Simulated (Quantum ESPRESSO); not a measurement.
A calculation with Quantum ESPRESSO 7.5 of IrRu (ASE script, Cartesian positions):

Contents of run.py:

```python
import numpy as np
from ase.calculators.espresso import Espresso, EspressoProfile
from ase.io import read

atoms = read('IrRu.xyz')

input_data = {
    'control': {'calculation': 'scf', 'prefix': 'pwscf', 'outdir': './tmp', 'tprnfor': True, 'tstress': True, 'disk_io': 'nowf'},
    'system': {'ecutwfc': 45.0, 'ecutrho': 360.0, 'nbnd': 23, 'occupations': 'smearing', 'smearing': 'fd', 'degauss': 0.00367493},
    'electrons': {'conv_thr': 4e-10, 'electron_maxstep': 120, 'mixing_beta': 0.5},
}
pseudopotentials = {'Ir': 'ir_pbesol_v1.2.uspp.F.UPF', 'Ru': 'ru_pbesol_v1.2.uspp.F.UPF'}
profile = EspressoProfile(command='mpirun -n 2 pw.x -nk 2', pseudo_dir='pseudo')
dft = Espresso(profile=profile, input_data=input_data, pseudopotentials=pseudopotentials, kpts=(11, 11, 11), koffset=(0, 0, 0))
atoms.calc = dft

print(f'energy {atoms.get_potential_energy():.8f} eV')
print('forces (eV/A)')
print(np.round(atoms.get_forces(), 6))
print('stress (eV/A^3, Voigt)')
print(np.round(atoms.get_stress(), 8))
print(f'Fermi level {dft.get_fermi_level():.4f} eV')
```

Contents of IrRu.xyz:

```xyz
2
Lattice="1.3481429083 0.7783506710 4.4257826307 -1.3481429083 0.7783506710 4.4257826307 0.0000000000 -1.5567013420 4.4257826307" Properties=species:S:1:pos:R:3 pbc="T T T"
Ir     0.0000000000      0.0000000000      0.0000000000
Ru     0.0000000000      0.0000000000      6.6386739460
```

Potentials or basis: GBRV 1.5 PBEsol.

Run with:

```sh
$ OMP_NUM_THREADS=1 python run.py
```

The cell comes from a database or a generator and needn't be the stable form of this composition.

Write the same calculation in another form: native input, structure typed inline.

As run:

File pw.in:

```
&CONTROL
  calculation = 'scf'
  prefix = 'pwscf'
  outdir = './tmp'
  pseudo_dir = './pseudo'
  tprnfor = .true.
  tstress = .true.
  disk_io = 'low'
/
&SYSTEM
  ibrav = 0
  celldm(1) = 8
  nat = 2
  ntyp = 2
  ecutwfc = 45
  ecutrho = 360
  nbnd = 23
  occupations = 'smearing'
  smearing = 'fd'
  degauss = 0.00367493
/
&ELECTRONS
  conv_thr = 4d-10
  electron_maxstep = 120
  mixing_beta = 0.5
/
ATOMIC_SPECIES
Ir   192.2170 ir_pbesol_v1.2.uspp.F.UPF
Ru   101.0700 ru_pbesol_v1.2.uspp.F.UPF
CELL_PARAMETERS alat
  0.3184526091929   0.1838586996386   1.0454396323936
 -0.3184526091929   0.1838586996386   1.0454396323936
  0.0000000000000  -0.3677173992772   1.0454396323936
ATOMIC_POSITIONS crystal
Ir     0.0000000000    0.0000000000    0.0000000000
Ru     0.5000000000    0.5000000000    0.5000000000
K_POINTS automatic
11 11 11 0 0 0
```

pp_density.in

```
&INPUTPP
  prefix = 'pwscf'
  outdir = './tmp'
  filplot = 'density.dat'
  plot_num = 0
/
&PLOT
  nfile = 1
  filepp(1) = 'density.dat'
  iflag = 3
  output_format = 6
  fileout = 'density.cube'
/
```

Contents of pp_potential.in:

```
&INPUTPP
  prefix = 'pwscf'
  outdir = './tmp'
  filplot = 'potential.dat'
  plot_num = 11
/
&PLOT
  nfile = 1
  filepp(1) = 'potential.dat'
  iflag = 3
  output_format = 6
  fileout = 'potential.cube'
/
```

Potentials or basis: GBRV 1.5 PBEsol.

The run is started by

```sh
$ OMP_NUM_THREADS=1 mpirun -n 2 pw.x -nk 2 -in pw.in > pw.out
$ OMP_NUM_THREADS=1 mpirun -n 1 pp.x -in pp_density.in > pp_density.out
$ OMP_NUM_THREADS=1 mpirun -n 1 pp.x -in pp_potential.in > pp_potential.out
```

Both were run:

|  | ASE script, Cartesian positions | native input, structure typed inline |
| --- | --- | --- |
| Pressure | -6.4 GPa | -6.4 GPa |
| Band gap on the k mesh | none (metal or under the smearing width) | none (metal or under the smearing width) |

Keys that steer only the numerical path or the files written may differ.

Timing: of two timed runs behind this (PBEsol single point; inputs of 2 atoms), the shorter took 55 s of wall time and the longer 58 s, on 2 MPI ranks of Arm Neoverse V2. The hosts were shared with other jobs, which can slow a run.
